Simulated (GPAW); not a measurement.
# AlInSb2 (R3m) in GPAW: single point with PBEsol

Aim: the single point of AlInSb2 with PBEsol.

Program: GPAW 26.7.0. These are calculated values, not measurements. Logs are shortened: lines on timing, memory, paths and dates and some standing lists are left out, and cuts for length are marked. The log counts tension as positive stress, the text compression.

**1. Starting point**

Symmetry: R3m, No. 160, trigonal system. The conventional cell has a = 4.552 Å, b = 4.552 Å, c = 22.209 Å, α = 90.00°, β = 90.00°, γ = 120.00°. Sb (site symmetry 3m) is surrounded by 3 Al at 2.75 Å and 1 In at 2.87 Å. Sb (site symmetry 3m) has 1 Al at 2.68 Å and 3 In at 2.82 Å as nearest neighbours. Around In (site symmetry 3m) lie 4 Sb at 2.82 to 2.87 Å. Al (site symmetry 3m) is surrounded by 4 Sb at 2.68 to 2.75 Å.

The cell comes from a database or a generator and needn't be the stable form of this composition.

**2. Single point, PBEsol**

Contents of run.py:

```python
from ase import Atoms
from ase.dft.bandgap import bandgap
from ase.io import write
from ase.units import GPa
from gpaw import GPAW, PW, setup_paths

setup_paths.insert(0, '.')

atoms = Atoms(['Sb', 'Sb', 'In', 'Al'],
              cell=[[2.2762381611, 1.3141867151, 7.4029220685],
                    [-2.2762381611, 1.3141867151, 7.4029220685],
                    [0.0, -2.6283734301, 7.4029220685]],
              scaled_positions=[[0.629403, 0.629403, 0.629403],
                                [0.120565, 0.120565, 0.120565],
                                [0.500326, 0.500326, 0.500326],
                                [0.999706, 0.999706, 0.999706]],
              pbc=True)

calc = GPAW(mode=PW(450),
            xc='PBEsol',
            kpts={'size': (6, 6, 6), 'gamma': True},
            occupations={'name': 'fermi-dirac', 'width': 0.05},
            nbands=37,
            maxiter=120,
            txt='gpaw.txt')
atoms.calc = calc
energy = atoms.get_potential_energy()
forces = atoms.get_forces()
stress = atoms.get_stress()
calc.write('gs.gpw')
write('result.traj', atoms)
print(f'Energy: {energy:.6f} eV')
print('Forces (eV/A):')
print(forces.round(4))
print('Stress (GPa):', (stress / GPa).round(3))
print('Fermi level:', round(calc.get_fermi_level(), 4), 'eV')
print(f'Gap: {bandgap(calc)[0]:.4f} eV, direct: {bandgap(calc, direct=True)[0]:.4f} eV')
```

Potentials or basis: PAW data sets generated in the run's folder for this functional, pw.

Command:

```console
$ gpaw-setup -f PBEsol Al In Sb
$ OMP_NUM_THREADS=1 python run.py
```

gpaw.txt:

```text
__  _  _
 | _ |_)|_||  |
 |__||  | ||/\| - 26.7.0

Input parameters:
  mode=PW(ecut=450.00000000000006),
  kpts=MonkhorstPack(size=(6, 6, 6), gamma=True),
  maxiter=120,
  nbands=37,
  occupations=Occupations(name='fermi-dirac', width=0.05),
  xc=XC(name='PBEsol')

Diagonalizing LCAO Hamiltonian
Converting LCAO to pw mode

       Al

       Sb

       In

       Sb

Atoms  # Å, Bohr magnetons
|   | symbol |         x |        y |         z |    initial magnetic moments |
|---|--------|-----------|----------|-----------|-----------------------------|
| 0 |     Sb | -0.000000 | 0.000000 | 13.978264 | ( 0.0000,  0.0000,  0.0000) |
| 1 |     Sb | -0.000000 | 0.000000 |  2.677600 | ( 0.0000,  0.0000,  0.0000) |
| 2 |     In |  0.000000 | 0.000000 | 11.111623 | ( 0.0000,  0.0000,  0.0000) |
| 3 |     Al |  0.000000 | 0.000000 | 22.202237 | ( 0.0000,  0.0000,  0.0000) |

Unit cell  # Å
| periodic |         x |         y |        z |  lengths |    angles |
|----------|-----------|-----------|----------|----------|-----------|
|      yes |  2.276238 |  1.314187 | 7.402922 | 7.855673 | 33.686845 |
|      yes | -2.276238 |  1.314187 | 7.402922 | 7.855673 | 33.686845 |
|      yes |  0.000000 | -2.628373 | 7.402922 | 7.855673 | 33.686845 |

Number of symmetries: 6
Symmetry operations  # r_c * U_cc + t_c -> r_c
|   | kind |            matrix            |
|---|------|------------------------------|
| 0 |  E   |  1, 0, 0,  0, 1, 0,  0, 0, 1 |
| 1 |  σ   |  1, 0, 0,  0, 0, 1,  0, 1, 0 |
| 2 |  σ   |  0, 1, 0,  1, 0, 0,  0, 0, 1 |
| 3 |  C3  |  0, 1, 0,  0, 0, 1,  1, 0, 0 |
| 4 |  C3  |  0, 0, 1,  1, 0, 0,  0, 1, 0 |
| 5 |  σ   |  0, 0, 1,  0, 1, 0,  1, 0, 0 |

BZ-sampling:
  Number of BZ points: 216
  Number of IBZ points: 32

  Monkhorst-Pack size: [6, 6, 6]
  Monkhorst-Pack shift: [0.08333333333333333, 0.08333333333333333, 0.08333333333333333]

K-points  # in reciprocal-cell coordinates
|     |                                coordinates |     weight |
|-----|--------------------------------------------|------------|
|   0 | (  0.00000000,   0.00000000,   0.00000000) | 0.00462963 |
|   1 | (  0.16666667,   0.00000000,  -0.16666667) | 0.02777778 |
|   2 | (  0.16666667,   0.00000000,   0.00000000) | 0.02777778 |
|   3 | (  0.16666667,   0.16666667,  -0.16666667) | 0.02777778 |
|   4 | (  0.16666667,   0.16666667,   0.00000000) | 0.02777778 |
|   5 | (  0.16666667,   0.16666667,   0.16666667) | 0.00925926 |
|   6 | (  0.33333333,  -0.16666667,  -0.16666667) | 0.02777778 |
|   7 | (  0.33333333,   0.00000000,  -0.33333333) | 0.02777778 |
|   8 | (  0.33333333,   0.00000000,  -0.16666667) | 0.05555556 |
|   9 | (  0.33333333,   0.00000000,   0.00000000) | 0.02777778 |
| ... |                                            |            |
|  31 | (  0.50000000,   0.50000000,   0.50000000) | 0.00462963 |

Plane wave coefficients: 2911
Cutoff: 450.00000000000006 eV

Spin-components: 1 (collinear spins)
Bands:           37
Projectors:      23
Spin-degeneracy: 2
Datatype:        complex128

Parallelization:
  kpt:    1
  domain: 1
  band:   1

Density:
  Valence electrons: 46.0
  Components: 1
  Grid points: [40 40 40]
  Charge: 0.0  # |e|

Potential:
  Grid points: [40 40 40]

species:
  Sb:
    name:    Antimony
    Z:       51.0
    valence: 15
    core:    36
    charge:  0.0  # [|e|]
    compensation charges:
      type: gauss
      rc: 0.36  # [Å]
      lmax: 2
    cutoffs:
      filter: 2.23  # [Å]
      core: 2.23  # [Å]
    projectors
    | kind |    occ | energy [eV] | rcut [Å] |
    |------|--------|-------------|----------|
    |   5s |  2.000 |     -12.861 |    1.154 |
    |   5p |  3.000 |      -4.846 |    1.233 |
    |   4d | 10.000 |     -33.456 |    1.196 |
    |    s |        |      14.351 |    1.154 |
    |    p |        |      22.365 |    1.233 |
    |    d |        |      -6.245 |    1.196 |

    Using partial waves for Sb as LCAO basis

  In:
    name:    Indium
    Z:       49.0
    valence: 13
    core:    36
    charge:  0.0  # [|e|]
    compensation charges:
      type: gauss
      rc: 0.36  # [Å]
      lmax: 2
    cutoffs:
      filter: 2.09  # [Å]
      core: 2.48  # [Å]
    projectors
    | kind |    occ | energy [eV] | rcut [Å] |
    |------|--------|-------------|----------|
    |   5s |  2.000 |      -8.248 |    1.185 |
    |   5p |  1.000 |      -2.521 |    1.244 |
    |   4d | 10.000 |     -18.596 |    1.148 |
    |    s |        |      18.964 |    1.185 |
    |    p |        |      24.691 |    1.244 |
    |    d |        |       8.615 |    1.148 |

    Using partial waves for In as LCAO basis

  Al:
    name:    Aluminium
    Z:       13.0
    valence: 3
    core:    10
    charge:  0.0  # [|e|]
    compensation charges:
      type: gauss
      rc: 0.34  # [Å]
      lmax: 2
    cutoffs:
      filter: 1.91  # [Å]
      core: 2.36  # [Å]
    projectors
    | kind |    occ | energy [eV] | rcut [Å] |
    |------|--------|-------------|----------|
    |   3s |  2.000 |      -7.715 |    1.085 |
    |   3p |  1.000 |      -2.689 |    1.085 |
    |    s |        |      19.497 |    1.085 |
    |    p |        |      24.522 |    1.085 |
    |    d |        |       0.000 |    1.085 |

    Using partial waves for Al as LCAO basis

Reference energy: -518902.303874  # eV

eigensolver:
  PPCG
  Converge bands: occupied
  niter=2

density mixing:
  MSR1-Mixer
  Pratt-step length: 0.05
  Maximum mixing coefficient: 0.75
  Old densities: 10
  SVD Regularization: 0.005
  Good broyden scale: 1.0
  Trust region scale: 1.0
  Backstep threshold: 4.0
  History deletion threshold: 6.0
  Fourier metric: weight=20.0, sigma=0.015

occupation numbers:
  Fermi-Dirac:
    width: 0.0500  # eV

poisson solver:
  ecut: 3600.0000000000005  # eV

xc functional:
  name: PBEsol with 2 nearest neighbor stencil

convergence criteria:
- Maximum [total energy] change in last 3 cyles: 0.0005 eV / valence electron
- Maximum integral of absolute [dens]ity change: 0.0001 electrons / valence electron
- Maximum integral of absolute [eigenst]ate change: 4e-08 eV^2 / valence electron
maximum number of iterations: 120

SCF iterations
|iter     | |      energy | eigst |  dens |
|---------|-|-------------|-------|-------|
|iter:   1| |  -17.256052 | +0.27 |       |
|iter:   2| |  -17.296220 | -1.40 | -1.36 |
|iter:   3| |  -17.164358 | -1.74 | -1.38 |
|iter:   4| |  -17.137857 | -2.78 | -1.97 |
|iter:   5| |  -17.137946 | -3.20 | -2.36 |
|iter:   6| |  -17.136535c| -3.75 | -2.59 |
|iter:   7| |  -17.136579c| -4.75 | -3.09 |
|iter:   8| |  -17.136596c| -5.97 | -3.58 |
|iter:   9| |  -17.136595c| -6.99 | -4.19c|
|iter:  10| |  -17.136596c| -8.03c| -4.80c|

Converged in 10 steps
Energy contributions relative to reference atoms: (reference = -518902.303874)

Energy contributions:
  Kinetic:           9.603517
  Coulomb:         -10.201580
  Zero:              0.633208
  External:          0.000000
  Xc:              -17.171323
  Entropy:          -0.000833
  Spinorbit:         0.000000
  ----------------------------
  Free energy:     -17.137012
  Extrapolated:    -17.136596

dipole moment: (-0.000000, -0.000000, -1.175158)  # |e|*Ang

Fermi level: 4.112
Eigenvalues  # (at kpt = [0.000, 0.000, 0.000])
| band index |      eig [eV] | occ [0-2] |
|------------|---------------|-----------|
|          0 |       -24.428 |     2.000 |
|        ... |               |           |
|         15 |        -6.493 |     2.000 |
|         16 |        -5.218 |     2.000 |
|         17 |        -1.394 |     2.000 |
|         18 |         2.916 |     2.000 |
|         19 |         2.916 |     2.000 |
|         20 |         3.829 |     1.993 |
[... 8 lines left out ...]
|         29 |         7.696 |     0.000 |
|         30 |         9.762 |     0.000 |
|        ... |               |           |
|         36 |        13.360 |     0.000 |

Gap: 0.150 eV
Transition (v -> c):
  (s=0, k=0, n=22, [0.00, 0.00, 0.00]) -> (s=0, k=0, n=23, [0.00, 0.00, 0.00])
No difference between direct/indirect transitions

Forces  # eV/Ang
|        x |        y |        z |
|----------|----------|----------|
|  0.00000 | -0.00000 | -0.07445 |  # Sb   0
|  0.00000 |  0.00000 |  0.10401 |  # Sb   1
|  0.00000 | -0.00000 | -0.00279 |  # In   2
| -0.00000 | -0.00000 | -0.02671 |  # Al   3

Stress tensor  # eV/Ang^3
|         x |         y |         z |
|-----------|-----------|-----------|
|  0.020865 | -0.000000 |  0.000000 |
| -0.000000 |  0.020865 | -0.000000 |
|  0.000000 | -0.000000 |  0.019579 |

# Writing to gs.gpw (mode='')
```

It took 2.1 min on 1 thread of Arm Neoverse V2, shared host; peak memory 0.32 GiB.

Results:

| Item | Value |
| --- | --- |
| Free energy | -17.1370 eV |
| Pressure | -3.3 GPa |
| Largest force | 0.104 eV/Å |
| Band gap on the k mesh | 0.15 eV, direct |

Forces in eV/Å, atoms in the order of the input:
```
Sb   0.000  0.000 -0.074
Sb   0.000  0.000  0.104
In   0.000  0.000 -0.003
Al   0.000  0.000 -0.027
```

Stress tensor (GPa, compression positive):
```
-3.34  0.00  0.00
 0.00 -3.34  0.00
 0.00  0.00 -3.14
```

Caveat: the cutoff is short for stress and forces, so pressures can be off by a GPa or more; spin-orbit coupling is left out, which moves the levels of the heavy elements; the program warned that so skewed a cell can give wrong results.
